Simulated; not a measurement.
# WSe2: straining the crystal, equal strain of all cell vectors

A series on WSe2: equal strain of all cell vectors, -3 to +3 %; the shape is held and the atoms relax. Wanted: energy, stress and any gap along the series.

Computed with an electronic-structure code (DFT r2SCAN, scalar-relativistic, plane waves, PAW, unless a step's input says otherwise).

### 1 Starting point

It takes space group P6_3/mmc (No. 194, hexagonal). Conventional cell: a = 3.320 Å, b = 3.320 Å, c = 13.737 Å, α = 90.00°, β = 90.00°, γ = 120.00°. Around W (site symmetry -6m2) lie 6 Se at 2.54 Å. Se (site symmetry 3m) is surrounded by 3 W at 2.54 Å.

As a file:

```cif
data_structure
_symmetry_space_group_name_H-M 'P6_3/mmc'
_symmetry_Int_Tables_number 194
_cell_length_a 3.3199
_cell_length_b 3.3199
_cell_length_c 13.7372
_cell_angle_alpha 90.000
_cell_angle_beta 90.000
_cell_angle_gamma 120.000
_cell_volume 131.13
loop_
_atom_site_label
_atom_site_type_symbol
_atom_site_symmetry_multiplicity
_atom_site_Wyckoff_symbol
_atom_site_fract_x
_atom_site_fract_y
_atom_site_fract_z
_atom_site_occupancy
W1 W 2 c 0.66667 0.33333 0.75000 1
Se1 Se 4 f 0.33333 0.66667 0.87100 1
```

Source of the structure: the Materials Project (structure only).

(A quick probe on a coarse mesh, which set the mesh and smearing, is not shown.)

### 3 Relaxing cell and atoms

Input file input.yaml:

```yaml
crystal:
  lattice:
    - [3.3199329218, 0.0, 0.0]
    - [-1.6599664609, 2.8751462491, 0.0]
    - [0.0, 0.0, 13.7371873]
  atoms:
    - { symbol: W, position: [0.66666667, 0.33333333, 0.75] }
    - { symbol: W, position: [0.33333333, 0.66666667, 0.25] }
    - { symbol: Se, position: [0.33333333, 0.66666667, 0.87100079] }
    - { symbol: Se, position: [0.66666667, 0.33333333, 0.37100079] }
    - { symbol: Se, position: [0.33333333, 0.66666667, 0.62899921] }
    - { symbol: Se, position: [0.66666667, 0.33333333, 0.12899921] }
basis:
  ecutwfc: 500
kpoints:
  mp_grid: { grid: [12, 12, 2] }
hamiltonian:
  xc: r2scan
scf:
  occupations: { method: gaussian, width: 0.02 }
output:
  forces: true
  stress: true
  eigenvalues: true
  write_density: true
  write_potential: true
  elf: true
  volumetric_format: npy
relax:
  adjacent_minimum: "off"
  f_tol: 0.005
  max_steps: 80
  cell: { stress_tol: 0.05 }
```

On the command line:

```bash
$ dft run input.yaml --threads 1 --pin off --max-ram 2560MiB --backend cpu --events-out ev --progress --plain --runs-dir out
```

Further runs follow: the unstrained reference; the gap over the whole zone; At -1.0 %; seeking the band edges at -1.0 %; the cell strained by +1.0 %; band edges over the zone at +1.0 %; strain -2.0 %; band edges over the zone at -2.0 %; At +2.0 %; the gap over the whole zone at +2.0 %; strain -3.0 %; the gap over the whole zone at -3.0 %; At +3.0 %; band edges over the zone at +3.0 %.

**Question.** What will these runs give? Wanted: relaxed cell; volume; formation energy; (1/V) d²E/dε² at zero strain, cubic fit; gap shift, negative and positive side.

As calculated:

```
                                                               quantity                                                                        value
                                                           relaxed cell  a = 3.315 Å, b = 3.315 Å, c = 13.729 Å, α = 90.00°, β = 90.00°, γ = 120.00°
                                                   space group (0.01 Å)                                                           P6_3/mmc (No. 194)
                                                                 volume                                                                21.78 Å³/atom
formation energy (elements from runs with the same settings, not shown)                                                                -0.61 eV/atom
                                                    largest energy cost                                                      33.1 meV/atom at -3.0 %
                                (1/V) d²E/dε² at zero strain, cubic fit                                                                      499 GPa
                                  gap shift, negative and positive side                                                           +23, -87 meV per %
```

The volume hardly moved (-0.4 %). Measured lattice constant a of WSe2: 3.282 Å (quoted in “Random anion distribution in MSxSe2−x (M = Mo, W) crystals and nanosheets”, 2018, pmc:9078701). This calculation gives 3.315 Å (+1.0 %). Against the measured lattice constant c of WSe2, 12.96 Å (quoted in “Random anion distribution in MSxSe2−x (M = Mo, W) crystals and nanosheets”, 2018, pmc:9078701), the calculated 13.729 Å is off by +5.9 %. So large a difference can come from the functional (as between layers that it hardly binds), but also from another choice of axes, another phase or a misread value. 3 values of this kind are on record (12.95 to 12.977 Å); this one was drawn at random among those near their median, those with a stated uncertainty first. That is the cell relaxed with r2SCAN, without thermal expansion or zero-point motion. This level has no dispersion term, which layered crystals need along their stacking axis. From the curvature follows nine times the bulk modulus at fixed shape: 499 GPa. Compression by 3 % costs 33.1 meV/atom and stretching 28.0. The gap runs from 1.22 eV at -3.0 % through 1.33 to 0.92 eV at +3.0 %. Spin-orbit coupling is left out, which matters for the bands of W. Layers here are held mostly by dispersion, which this level lacks, so their spacing and the stiffness across them are unreliable there.

**Sources of the measured values.**

“Random anion distribution in MSxSe2−x (M = Mo, W) crystals and nanosheets”, 2018, pmc:9078701 quotes, for a bulk crystal of WSe2: lattice constant a 3.282 ± 0.001 Å; lattice constant c 12.96 ± 0.01 Å.

Cost: 16 timed runs behind this (inputs of 6 atoms) took 8.7 to 86 s of wall time each (median 38 s), on one thread of Intel Xeon 6975P-C (Granite Rapids). Of these: r2SCAN single point (2 runs), 8.7 to 18 s each; r2SCAN relaxation (6 runs), 62 to 86 s each; r2SCAN cell relaxation, 75 s. Each time covers all that its run computed. The hosts were shared with other jobs. The program was a development build.
